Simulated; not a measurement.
# MgO2: energy landscapes, part 2 of 2

This session takes MgO2 and sets out to look for other minima along an axial (c/a) path and see what random moves of the atoms cost.

DFT r2SCAN, scalar-relativistic, plane waves, PAW.

## Step 14: rms move = 0.056 Å

Contents of input.yaml:

```yaml
crystal:
  lattice:
    - [-3.1569601674, -1.8226718024, 3.4619470643]
    - [3.1569601674, -1.8226718024, 3.4619470643]
    - [0.0, 3.6453436049, 3.4619470643]
  atoms:
    - { symbol: Mg, position: [-0.0018795433, -0.014417098, 0.0026574448] }
    - { symbol: Mg, position: [0.4954446094, 0.5048864013, -0.0054976964] }
    - { symbol: Mg, position: [0.5015902411, 0.0109063964, 0.508932603] }
    - { symbol: Mg, position: [0.0073006856, 0.4920544295, 0.4969032524] }
    - { symbol: O, position: [0.4284049871, 0.4292888529, 0.4298284053] }
    - { symbol: O, position: [0.9429552045, 0.9307929243, 0.4276427434] }
    - { symbol: O, position: [0.9257926576, 0.4332187154, 0.9303721021] }
    - { symbol: O, position: [0.4357173681, 0.9281733671, 0.9229457616] }
    - { symbol: O, position: [0.5617404264, 0.5720530591, 0.5711218285] }
    - { symbol: O, position: [0.0608769136, 0.0683002582, 0.5699969341] }
    - { symbol: O, position: [0.0790065002, 0.5806823567, 0.0641618946] }
    - { symbol: O, position: [0.5630499497, 0.064060337, 0.0809347265] }
basis:
  ecutwfc: 500
kpoints:
  mp_grid: { grid: [6, 6, 6] }
hamiltonian:
  xc: r2scan
scf:
  occupations: { method: gaussian, width: 0.05 }
output:
  forces: true
  stress: true
  eigenvalues: true
```

On the command line:

```sh
$ dft run input.yaml --threads 1 --pin off --max-ram 2560MiB --backend cpu --events-out ev --progress --plain --runs-dir out
```

The program printed (excerpt; [...] marks lines left out):

```text
Warning: RAYON_NUM_THREADS=1 ignored (pool sized by the plan → 1); use --threads N
[...]
Pseudopotentials: kind: paw
Pseudopotential: Mg, paw, valence charge 10, recommended cutoff 500 eV (meta_gga), Mg.paw
Pseudopotential: O, paw, valence charge 6, recommended cutoff 500 eV (meta_gga), O.paw
Functional definition: r2SCAN
[...]
Crystal: 12 atoms, lattice volume = 119.522 Å³
Basis set: ecut = 500 eV, 3061 PW (Γ), exchange–correlation on 160×160×160 points (64 copies of the dense FFT grid, shifted against one another)
Bands: 56, of which v1, the nominal top of the filled ones, is band 44 counted from 1 (43 counted from 0)
Symmetry: 1 space group operations
Space group: P1 (ITA 1), of the structure as read, at distance tolerance 4.9e-5 Å
k-points: 112 of 216 (time reversal used)
[...]
SCF converged after 7 iterations
Free energy (F): -12254.585519 eV
[...]
E sigma→0 (E₀):  -12254.585519 eV
Fermi energy:    8.240757 eV
[...]
--- Forces (eV/Å), atoms counted from 1 ---
  atom   1  Mg     0.78554960    -0.50425655     0.43938150
  atom   2  Mg    -0.56060046     0.16487451     0.15445322
  atom   3  Mg    -0.43014718    -0.18610598    -0.54233163
  atom   4  Mg     0.63015865     0.14207610     0.03510517
  atom   5  O     -0.01989256    -0.17599417    -0.58804756
  atom   6  O      0.03545237     0.18433092    -3.15863388
  atom   7  O     -0.28520521    -0.08866125     0.33576107
  atom   8  O      0.22927897     0.30578237    -0.10537269
[...]
--- Stress (GPa, compression-positive) ---
       -0.490140      -0.742120       0.857046
       -0.742119      -0.094933       0.508992
        0.857047       0.508996       5.472222
  P = ⅓ Tr σ = 1.6290 GPa (16.290 kbar)
--- Band table (eV; the first three rows and the last of 112) ---
[...]
```

Run time: 43 s. Hardware: 1 thread of AMD EPYC 9R45 (Zen 5), shared host; peak memory 1 GiB.

## Step 15: Point rms move = 0.144 Å

Contents of input.yaml:

```yaml
crystal:
  lattice:
    - [-3.170436654, -1.9179237645, 3.3884788213]
    - [3.1403649523, -1.6044421214, 3.5261005059]
    - [0.2564472157, 3.7635697883, 3.5842804995]
  atoms:
    - { symbol: Mg, position: [0.0263386193, 0.0096262488, -0.013508433] }
    - { symbol: Mg, position: [0.4981575113, 0.4938701268, 0.0059657084] }
    - { symbol: Mg, position: [0.4659325182, 0.0374761215, 0.5205850983] }
    - { symbol: Mg, position: [0.0232597943, 0.4795011798, 0.5040041303] }
    - { symbol: O, position: [0.433314372, 0.4582194299, 0.3952666986] }
    - { symbol: O, position: [0.9410540964, 0.9057133837, 0.4263591098] }
    - { symbol: O, position: [0.9464764307, 0.4290482909, 0.9241327605] }
    - { symbol: O, position: [0.4257002161, 0.9084183278, 0.9435237072] }
    - { symbol: O, position: [0.5332474334, 0.5778941179, 0.579680534] }
    - { symbol: O, position: [0.0744769846, 0.0464258928, 0.5537309732] }
    - { symbol: O, position: [0.0688035408, 0.5725365837, 0.0746074048] }
    - { symbol: O, position: [0.563238483, 0.0812702963, 0.0856523079] }
basis:
  ecutwfc: 500
kpoints:
  mp_grid: { grid: [6, 6, 6] }
hamiltonian:
  xc: r2scan
scf:
  occupations: { method: gaussian, width: 0.05 }
output:
  forces: true
  stress: true
  eigenvalues: true
```

On the command line:

```sh
$ dft run input.yaml --threads 1 --pin off --max-ram 2560MiB --backend cpu --events-out ev --progress --plain --runs-dir out
```

The program printed (excerpt; [...] marks lines left out):

```text
Warning: RAYON_NUM_THREADS=1 ignored (pool sized by the plan → 1); use --threads N
[...]
Pseudopotentials: kind: paw
Pseudopotential: Mg, paw, valence charge 10, recommended cutoff 500 eV (meta_gga), Mg.paw
Pseudopotential: O, paw, valence charge 6, recommended cutoff 500 eV (meta_gga), O.paw
Functional definition: r2SCAN
[...]
Crystal: 12 atoms, lattice volume = 121.603 Å³
Basis set: ecut = 500 eV, 3079 PW (Γ), exchange–correlation on 160×160×160 points (64 copies of the dense FFT grid, shifted against one another)
Bands: 56, of which v1, the nominal top of the filled ones, is band 44 counted from 1 (43 counted from 0)
Symmetry: 1 space group operations
Space group: P1 (ITA 1), of the structure as read, at distance tolerance 5.0e-5 Å
k-points: 112 of 216 (time reversal used)
[...]
SCF converged after 8 iterations
Free energy (F): -12253.072079 eV
[...]
E sigma→0 (E₀):  -12253.072079 eV
Fermi energy:    7.621370 eV
[...]
--- Forces (eV/Å), atoms counted from 1 ---
  atom   1  Mg     0.39714692     1.82230365    -0.73589343
  atom   2  Mg    -0.03106628    -1.02891271    -0.17755870
  atom   3  Mg    -2.81961339    -0.68390699    -0.48930447
  atom   4  Mg     1.65010531    -0.30621137    -0.32020972
  atom   5  O     -0.25810168     1.46235971     0.02117041
  atom   6  O      0.85250423    -0.29013106    -1.57573021
  atom   7  O      0.31121352    -0.10195502    -0.58840787
  atom   8  O      0.88368877    -1.46770378     2.27045902
[...]
--- Stress (GPa, compression-positive) ---
        2.257754      -7.878821      -2.626336
       -7.878816       0.942890      -3.356388
       -2.626331      -3.356395      -1.834591
  P = ⅓ Tr σ = 0.4554 GPa (4.554 kbar)
--- Band table (eV; the first three rows and the last of 112) ---
[...]
```

Run time: 45 s. Hardware: 1 thread of AMD EPYC 9R45 (Zen 5), shared host; peak memory 1 GiB.

## Step 16: All points together

All points in order; energies are free energies above the reference cell:

```csv
rms move (Å),ΔE (meV/atom),largest force (eV/Å),shortest distance (Å),pressure (GPa),gap on the mesh (eV)
0.000,0.0,0.00,1.47,0.0,3.16
0.056,26.8,3.16,1.38,1.6,3.05
0.144,152.9,2.94,1.41,0.5,2.19
```

## Step 17: What came out

What follows sums up all 2 parts.

| quantity | value |
| --- | --- |
| highest point (axial (c/a) deformation path) | 555.4 meV/atom at ρ = 1.300 |
| costliest cell (rattled cells) | 152.9 meV/atom at an rms move of 0.144 Å |

What this shows: Axial (c/a) deformation path: the undisturbed cell stays the lowest of the sampled points. No sampled point inside the path is a dip, apart from those named. The gap on the mesh, 3.16 eV at the start, reads zero at ρ = 1.300. Rattled cells: the cost runs from 26.8 to 152.9 meV/atom. Energy over the square of the rms move lies between 7.3 and 8.6 eV/Å² per atom; a harmonic solid under isotropic random moves would keep it roughly constant, while strain and close contacts change it. The gap on the mesh stays between 2.19 and 3.16 eV. 
